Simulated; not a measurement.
**V3Fe: where the electrons are**

Aim: see in V3Fe how the density differs from that of free atoms, which states sit where, how the functional moves the density, how expansion changes the bonding charge, how the density follows a moved atom and where an added electron goes. The geometry is as listed and is not relaxed.

Method: DFT r2SCAN, scalar-relativistic, plane waves, PAW.

## Step 1: The structure to begin with

It takes space group Fm-3m (No. 225, cubic). Conventional cell: a = 5.798 Å, b = 5.798 Å, c = 5.798 Å, α = 90.00°, β = 90.00°, γ = 90.00°. Around V (site symmetry -43m) lie 4 V at 2.51 Å and 4 Fe at 2.51 Å. V (site symmetry m-3m) is surrounded by 8 V at 2.51 Å. Fe (site symmetry m-3m) has 8 V at 2.51 Å as nearest neighbours.

Structure file:

```
V Fe
1.0
     0.00000    2.89906    2.89906
     2.89906    0.00000    2.89906
     2.89906    2.89906    0.00000
V Fe
3 1
Direct
  0.25000 0.25000 0.25000
  0.75000 0.75000 0.75000
  0.50000 0.50000 0.50000
  0.00000 0.00000 0.00000
```

The structure comes from the Materials Project (structure only).

## Step 2: Ground state at the listed geometry

Input file input.yaml:

```yaml
crystal:
  lattice:
    - [0.0, 2.89905502, 2.89905502]
    - [2.89905502, 0.0, 2.89905502]
    - [2.89905502, 2.89905502, 0.0]
  atoms:
    - { symbol: V, position: [0.25, 0.25, 0.25] }
    - { symbol: V, position: [0.75, 0.75, 0.75] }
    - { symbol: V, position: [0.5, 0.5, 0.5] }
    - { symbol: Fe, position: [0.0, 0.0, 0.0] }
basis:
  ecutwfc: 500
  fft_grid_basis: typed
kpoints:
  mp_grid: { grid: [10, 10, 10] }
hamiltonian:
  xc: r2scan
scf:
  occupations: { method: gaussian, width: 0.05 }
output:
  forces: true
  stress: true
  eigenvalues: true
  bader: true
  write_density: true
  volumetric_format: npy
  elf: true
```

On the command line:

```sh
$ dft run input.yaml --threads 1 --pin off --max-ram 2560MiB --backend cpu --events-out ev --progress --plain --runs-dir out
```

The program printed, shortened:

```text
Warning: RAYON_NUM_THREADS=1 ignored (pool sized by the plan → 1); use --threads N
[...]
Pseudopotentials: kind: paw
Pseudopotential: V, paw, valence charge 13, recommended cutoff 500 eV (meta_gga), V.paw
Pseudopotential: Fe, paw, valence charge 16, recommended cutoff 500 eV (meta_gga), Fe.paw
Functional definition: r2SCAN
[...]
Crystal: 4 atoms, lattice volume = 48.730 Å³
Basis set: ecut = 500 eV, 1243 PW (Γ), exchange–correlation on 120×120×120 points (64 copies of the dense FFT grid, shifted against one another)
Bands: 33, of which v1, the nominal top of the filled ones, is band 28 counted from 1 (27 counted from 0)
Symmetry: 48 space group operations
Space group: Fm-3m (ITA 225), of the structure as read, at distance tolerance 3.7e-5 Å
k-points: 47 of 1000
[...]
SCF iter   1: F=—  HF=-13237.111537 eV  |F-HF|=—  |Δ(HF+E_count)|=         —  Δρ=2.00e-2  dr2=1.37e-1  dr2_τ=1.22e-1  ethr=1.77e-3  ⟨swp⟩=4.1  Hψ=5151  notcnv=0
[...]
SCF iter  10: F=-13237.243355 eV  HF=-13237.243355 eV  |F-HF|=3.47e-9  |Δ(HF+E_count)|=   1.87e-8  Δρ=1.07e-5  dr2=2.43e-8  dr2_τ=8.35e-10  ethr=1.82e-10  ⟨swp⟩=7.0  Hψ=5686  notcnv=0
[...]
SCF converged after 10 iterations
Free energy (F): -13237.243355 eV
[...]
E sigma→0 (E₀):  -13237.241526 eV
Entropy (-TS):   -0.003657 eV (-0.914 meV/atom)
Fermi energy:    18.262089 eV
[...]
--- Forces (eV/Å), atoms counted from 1 ---
  atom   1  V     -0.00000000    -0.00000000    -0.00000000
  atom   2  V     -0.00000000     0.00000000     0.00000000
  atom   3  V      0.00000000     0.00000000     0.00000000
  atom   4  Fe    -0.00000000     0.00000000     0.00000000
[...]
--- Stress (GPa, compression-positive) ---
       -0.830494      -0.000000      -0.000000
       -0.000000      -0.830494      -0.000000
        0.000000      -0.000000      -0.830494
  P = ⅓ Tr σ = -0.8305 GPa (-8.305 kbar)
--- Band table (eV; the first three rows and the last of 47) ---
[...]
--- Bader charges: 4 sites ---
  site symbol  charge [e]  shift [e]
     0      V      0.5560     0.0026
     1      V      0.5560     0.0026
     2      V      0.2288     0.0005
     3     Fe     -1.3407     0.0047
  estimated error of the sums over rays = 1.2e-3 e
```

Wall time 44 s (1 thread of Intel Xeon Platinum 8375C at 2.90GHz (Ice Lake), shared host); peak memory 0.64 GiB.

## Step 3: The fields of the base run

The maps below are laid out on this run's own conventional cell (a, b, c = 5.798, 5.798, 5.798 Å).

Density in a lattice plane of the grid's cell (edges 5.80 and 5.80 Å, at 0.000 of the third edge), which holds V and Fe.

Ten even steps from ' ' (0.25 e/Å³) to '@' (35.44 e/Å³):
```
++--..              ..::--::..              ..--
..                      ..                      
                                                
                                                
                                                
                                                
                                                
..                      ..                      
--::..              ..--++--..              ..::
==--..              ::**@@**::              ..--
--::..              ..--++--..              ..::
..                      ..                      
                                                
                                                
                                                
                                                
                                                
..                      ..                      
++--..              ..::--::..              ..--
@@**::              ..--==--..              ::**
```
Columns run along the first of these edges and rows up along the second, over one cell in 24 and 20 even steps from the bottom left corner. Atoms in the plane (fractional): V at (0.00, 0.50), V at (0.50, 0.00), Fe at (0.00, 0.00), Fe at (0.50, 0.50).

ELF in the same plane.

Values, 12 rows by 12 columns:
```
0.52 0.34 0.24 0.51 0.17 0.51 0.69 0.51 0.17 0.51 0.24 0.34
0.14 0.24 0.45 0.48 0.39 0.17 0.10 0.17 0.39 0.47 0.45 0.24
0.45 0.51 0.48 0.36 0.48 0.51 0.45 0.51 0.47 0.36 0.47 0.51
0.10 0.17 0.39 0.48 0.45 0.24 0.14 0.24 0.45 0.47 0.39 0.17
0.69 0.51 0.17 0.51 0.24 0.34 0.52 0.34 0.24 0.51 0.17 0.51
0.70 0.69 0.10 0.45 0.14 0.52 0.89 0.52 0.14 0.45 0.10 0.69
0.69 0.51 0.17 0.51 0.24 0.34 0.52 0.34 0.24 0.51 0.17 0.51
0.10 0.17 0.39 0.47 0.45 0.24 0.14 0.24 0.45 0.48 0.39 0.17
0.45 0.51 0.47 0.36 0.47 0.51 0.45 0.51 0.48 0.36 0.48 0.51
0.14 0.24 0.45 0.47 0.39 0.17 0.10 0.17 0.39 0.48 0.45 0.24
0.52 0.34 0.24 0.51 0.17 0.51 0.69 0.51 0.17 0.51 0.24 0.34
0.89 0.52 0.14 0.45 0.10 0.69 0.70 0.69 0.10 0.45 0.14 0.52
```
Columns run along the first of these edges and rows up along the second, over one cell in 12 and 12 even steps from the bottom left corner. Atoms in the plane (fractional): V at (0.00, 0.50), V at (0.50, 0.00), Fe at (0.00, 0.00), Fe at (0.50, 0.50).

Both are smooth fields of the valence electrons: close to the nuclei they are not physical.

Maxima of ELF outside the ion cores: 0.52 between the atoms, 1.5 Å from V.

The reference for the deformation density is the superposition of neutral spherical atoms (taken from a run stopped after its first cycle, not shown).

Deformation density: the crystal less neutral atoms. These are valence pseudo-densities (PAW): inside the atomic spheres they are not the true ones.

Deformation density in a lattice plane of the grid's cell (edges 4.10 and 4.10 Å, at 0.000 of the third edge), which holds Fe.

Ten even steps from ' ' (-453.86 × 10⁻³ e/Å³) to '@' (49.14 × 10⁻³ e/Å³):
```
::::++%%@@@@@@@@@@@@@@@@@@@@@@@@@@@@@@@@@@@@@@**
##**##@@@@@@@@@@@@@@@@@@@@%%@@@@@@@@@@@@@@@@@@@@
@@@@@@@@@@@@@@@@@@@@@@@@%%%%%%%%@@@@@@@@@@@@@@@@
@@@@@@@@@@@@@@@@@@@@@@@@%%%%%%%%%%@@@@@@@@@@@@@@
@@@@@@@@@@@@@@@@@@@@@@@@@@%%%%%%%%%%@@@@@@@@@@@@
@@@@@@@@@@@@@@@@@@@@@@@@%%%%%%@@@@%%%%%%@@@@@@@@
@@@@@@@@@@@@@@@@@@@@@@@@%%%%%%%%@@@@%%%%%%@@@@@@
@@@@@@@@@@@@@@@@@@@@@@@@@@%%%%%%%%%%%%%%%%%%@@@@
@@@@@@@@@@@@@@@@@@@@@@@@@@%%%%%%%%%%%%%%%%%%@@@@
@@@@@@@@%%%%@@%%%%@@@@@@@@@@@@@@%%%%@@%%%%@@@@@@
@@@@@@%%%%%%%%%%%%%%%%%%@@@@@@@@@@@@@@@@@@@@@@@@
@@@@@@%%%%%%%%%%%%%%%%%%@@@@@@@@@@@@@@@@@@@@@@@@
@@@@@@@@%%%%%%@@@@%%%%%%%%@@@@@@@@@@@@@@@@@@@@@@
@@@@@@@@@@%%%%%%@@@@%%%%%%@@@@@@@@@@@@@@@@@@@@@@
@@@@@@@@@@@@@@%%%%%%%%%%@@@@@@@@@@@@@@@@@@@@@@@@
@@@@@@@@@@@@@@@@%%%%%%%%%%@@@@@@@@@@@@@@@@@@@@@@
@@@@@@@@@@@@@@@@@@%%%%%%%%@@@@@@@@@@@@@@@@@@@@@@
##@@@@@@@@@@@@@@@@@@@@%%@@@@@@@@@@@@@@@@@@@@##**
::**@@@@@@@@@@@@@@@@@@@@@@@@@@@@@@@@@@@@@@%%++::
  ::**@@@@@@@@@@@@@@@@@@@@@@@@@@@@@@@@@@@@@@**::
```
Columns run along the first of these edges and rows up along the second, over one cell in 24 and 20 even steps from the bottom left corner. Atoms in the plane (fractional): Fe at (0.00, 0.00).

V–V (2.51 Å): Δρ is +0.03 e/Å³ at the midpoint. Fe–V (2.51 Å): Δρ is +0.03 e/Å³ at the midpoint. The rearranged charge, half the integral of |Δρ|, is about 0.22 e an atom. Bader charges: V +0.23 to +0.56 and Fe −1.34 e.

**Metal or insulator at this level?**

It is a metal at this level of theory.

## Step 4: Densities by energy window

The windows are set from the levels of the base run, in eV from its Fermi level.

Changes to input.yaml since step 2:

```diff
@@ -19,9 +19,26 @@
   occupations: { method: gaussian, width: 0.05 }
+  n_extra_bands: 6
 output:
   forces: true
-  stress: true
+  stress: false
   eigenvalues: true
-  bader: true
-  write_density: true
+  bader: false
+  write_density: false
   volumetric_format: npy
-  elf: true
+  band_densities:
+    - { e_range: [-0.25, 0.25] }
+    - { e_range: [-1.2, 0.0] }
+    - { e_range: [0.0, 1.2] }
+    - { e_range: [-7.85, -5.22] }
+    - { e_range: [-5.22, -2.61] }
+  dos:
+    e_range: [-30, 8]
+    de: 0.02
+    method: { smearing: { sigma: 0.03, scheme: gaussian } }
+    projected: { site_lists: { Fe: [Fe], V: [V] } }
+checkpoint:
+  read: start.run
+  write: ck
+  compress: false
+  write_wavefunctions: false
+  write_every: 100000
```

On the command line:

```sh
$ dft run input.yaml --threads 1 --pin off --max-ram 2560MiB --backend cpu --events-out ev --progress --plain --runs-dir out
```

The program printed, shortened:

```text
Warning: RAYON_NUM_THREADS=1 ignored (pool sized by the plan → 1); use --threads N
scf.n_extra_bands = 6 over 28 filled bands (N_el = 55.0): the run solves 34 bands
[...]
[... 4 set-up lines as earlier in the session ...]
[...]
Crystal: 4 atoms, lattice volume = 48.730 Å³
Basis set: ecut = 500 eV, 1243 PW (Γ), exchange–correlation on 120×120×120 points (64 copies of the dense FFT grid, shifted against one another)
Bands: 34, of which v1, the nominal top of the filled ones, is band 28 counted from 1 (27 counted from 0)
[... 2 set-up lines as earlier in the session ...]
k-points: 47 of 1000
[...]
SCF converged after 2 iterations
Free energy (F): -13237.243355 eV
[...]
E sigma→0 (E₀):  -13237.241526 eV
Entropy (-TS):   -0.003658 eV (-0.915 meV/atom)
Fermi energy:    18.262128 eV
[...]
--- Forces (eV/Å), atoms counted from 1 ---
  atom   1  V     -0.00000000     0.00000000    -0.00000000
  atom   2  V     -0.00000000    -0.00000000     0.00000000
  atom   3  V      0.00000000    -0.00000000     0.00000000
  atom   4  Fe     0.00000000    -0.00000000    -0.00000000
[...]
--- Band table (eV; the first three rows and the last of 47) ---
[...]
--- Band densities, each state counted as filled ---
  window                                       electrons  max residual (eV)  cut levels
  e_range: [-0.25, 0.25]                        1.398000             4.9e-4           0
  e_range: [-1.2, 0]                            6.676000             2.1e-6           0
  e_range: [0, 1.2]                             5.624000             1.7e-6           0
  e_range: [-7.85, -5.22]                       0.822000             8.5e-7           0
  e_range: [-5.22, -2.61]                       7.492000             2.0e-6           0
```

Run time: 7.5 s. Hardware: 1 thread of Intel Xeon Platinum 8375C at 2.90GHz (Ice Lake), shared host; peak memory 0.64 GiB.

```tsv
window (eV from the Fermi level)	what it holds	electrons a cell	main Löwdin character
−7.8 to −5.2 eV	the lower third of the occupied valence band	0.82	V 4s (65 %) and Fe 4s (25 %)
−5.2 to −2.6 eV	the middle third of the occupied valence band	7.49	V 3d (45 %), Fe 3d (30 %) and V 4s (15 %)
−1.2 to 0.0 eV	the filled states just under the Fermi level	6.68	V 3d (80 %) and Fe 3d (15 %)
−0.25 to +0.25 eV	the states at the Fermi level	1.40	V 3d (70 %) and Fe 3d (25 %)
0.0 to +1.2 eV	the empty states just over the Fermi level	5.62	V 3d (65 %) and Fe 3d (30 %)
```

Density of the states at the Fermi level, scaled to one electron a cell, in a lattice plane of the grid's cell (edges 4.10 and 4.10 Å, at 0.000 of the third edge), which holds Fe.

Ten even steps from ' ' (0.00 1/Å³) to '@' (0.63 1/Å³):
```
####++::..                                ..::==
--==--::..                                  ..::
........                                        
                                                
                                                
                                                
                                                
                                                
                                                
                                                
                                                
                                                
                                                
                                                
                                                
                                                
..                                        ......
--::..                                  ..::--==
##==::..                                ..::++##
@@##==::                                  ::==##
```
Columns run along the first of these edges and rows up along the second, over one cell in 24 and 20 even steps from the bottom left corner. Atoms in the plane (fractional): Fe at (0.00, 0.00).

Löwdin projections on the PAW files' atomic orbitals give V 3d (70 %) and Fe 3d (25 %). In space (atomic cells sized by Bader volumes) the density divides as V about 70 % and Fe about 30 %. 

## Step 5: The same cell with PBEsol

Changes to input.yaml since step 2:

```diff
@@ -11,3 +11,3 @@
 basis:
-  ecutwfc: 500
+  ecutwfc: 420
   fft_grid_basis: typed
@@ -16,3 +16,3 @@
 hamiltonian:
-  xc: r2scan
+  xc: pbesol
 scf:
@@ -26,2 +26 @@
   volumetric_format: npy
-  elf: true
```

On the command line:

```sh
$ dft run input.yaml --threads 1 --pin off --max-ram 2560MiB --backend cpu --events-out ev --progress --plain --runs-dir out
```

The program printed, shortened:

```text
Warning: RAYON_NUM_THREADS=1 ignored (pool sized by the plan → 1); use --threads N
[...]
[... 1 set-up line as earlier in the session ...]
Pseudopotential: V, paw, valence charge 13, recommended cutoff 420 eV (normal), V.paw
Pseudopotential: Fe, paw, valence charge 16, recommended cutoff 420 eV (normal), Fe.paw
Functional definition: PBEsol
[...]
Crystal: 4 atoms, lattice volume = 48.730 Å³
Basis set: ecut = 420 eV, 941 PW (Γ), exchange–correlation on 60×60×60 points (8 copies of the dense FFT grid, shifted against one another)
Bands: 33, of which v1, the nominal top of the filled ones, is band 28 counted from 1 (27 counted from 0)
[... 2 set-up lines as earlier in the session ...]
k-points: 47 of 1000
[...]
SCF iter   1: F=—  HF=-13105.485314 eV  |F-HF|=—  |Δ(HF+E_count)|=         —  Δρ=4.98e-2  dr2=1.25e0  ethr=1.77e-3  ⟨swp⟩=4.0  Hψ=4940  notcnv=0
[...]
SCF converged after 8 iterations
Free energy (F): -13105.425601 eV
[...]
E sigma→0 (E₀):  -13105.423736 eV
Entropy (-TS):   -0.003731 eV (-0.933 meV/atom)
Fermi energy:    18.231325 eV
[...]
--- Forces (eV/Å), atoms counted from 1 ---
  atom   1  V      0.00000000     0.00000000    -0.00000000
  atom   2  V      0.00000000    -0.00000000    -0.00000000
  atom   3  V      0.00000000     0.00000000    -0.00000000
  atom   4  Fe    -0.00000000     0.00000000    -0.00000000
[...]
--- Stress (GPa, compression-positive) ---
       -4.933641      -0.000000      -0.000000
        0.000000      -4.933641       0.000000
        0.000000       0.000000      -4.933641
  P = ⅓ Tr σ = -4.9336 GPa (-49.336 kbar)
--- Band table (eV; the first three rows and the last of 47) ---
[...]
--- Bader charges: 4 sites ---
  site symbol  charge [e]  shift [e]
     0      V      0.4654     0.0027
     1      V      0.4654     0.0027
     2      V      0.1938     0.0002
     3     Fe     -1.1246     0.0056
  estimated error of the sums over rays = 8.9e-4 e
```

Run time: 31 s. Hardware: 1 thread of Intel Xeon Platinum 8375C at 2.90GHz (Ice Lake), shared host; peak memory 0.52 GiB.

Density with PBEsol less that of the base run, valid outside the PAW spheres.

The difference in a lattice plane of the grid's cell (edges 4.10 and 4.10 Å, at 0.000 of the third edge), which holds Fe.

Ten even steps from ' ' (-83.50 × 10⁻³ e/Å³) to '@' (7.82 × 10⁻³ e/Å³):
```
::::==++**%%@@%%%%%%%%%%%%%%%%%%%%%%%%@@%%##++==
++==++++**%%@@@@%%%%%%%%@@@@@@@@%%%%%%@@@@%%##**
********##%%@@@@@@%%%%@@@@@@@@@@@@@@%%%%@@@@%%##
%%%%%%%%%%@@@@@@%%%%@@@@@@@@@@@@@@@@@@@@%%@@@@@@
@@@@@@@@@@@@@@%%%%%%%%@@@@@@@@@@@@@@@@@@@@%%%%%%
%%%%@@@@@@@@%%%%%%%%%%@@@@@@@@@@@@@@@@@@@@%%%%%%
%%%%%%%%%%%%%%%%%%%%%%@@@@@@@@@@@@@@@@@@@@@@%%%%
%%%%%%%%%%%%%%%%%%%%%%%%@@@@@@@@@@@@@@@@@@@@@@%%
%%%%%%@@@@@@@@@@@@%%%%%%%%@@@@@@@@@@@@@@@@@@@@%%
%%%%@@@@@@@@@@@@@@@@@@%%%%%%@@@@@@@@@@@@@@@@@@%%
%%%%@@@@@@@@@@@@@@@@@@@@%%%%%%%%@@@@@@@@@@@@%%%%
%%%%@@@@@@@@@@@@@@@@@@@@@@%%%%%%%%%%%%%%%%%%%%%%
%%%%%%@@@@@@@@@@@@@@@@@@@@@@%%%%%%%%%%%%%%%%%%%%
%%%%%%%%@@@@@@@@@@@@@@@@@@@@%%%%%%%%%%@@@@@@@@%%
@@%%%%%%@@@@@@@@@@@@@@@@@@@@%%%%%%%%@@@@@@@@@@@@
%%@@@@@@%%@@@@@@@@@@@@@@@@@@@@%%%%@@@@@@%%%%%%%%
**##%%@@@@%%%%@@@@@@@@@@@@@@%%%%@@@@@@%%##******
++**##%%@@@@%%%%%%@@@@@@@@%%%%%%%%@@@@%%**++++==
::==++##%%@@%%%%%%%%%%%%%%%%%%%%%%%%@@%%**++==::
  ::==++##%%@@%%%%%%%%%%%%%%%%%%%%%%@@%%##++==::
```
Columns run along the first of these edges and rows up along the second, over one cell in 24 and 20 even steps from the bottom left corner. Atoms in the plane (fractional): Fe at (0.00, 0.00).

**What differs between the two levels of theory?**

Bader charges are V +0.23 to +0.56 and Fe −1.34 e with r2SCAN and V +0.19 to +0.47 and Fe −1.12 e with PBEsol.

(Part 1 of 2 ends here.)
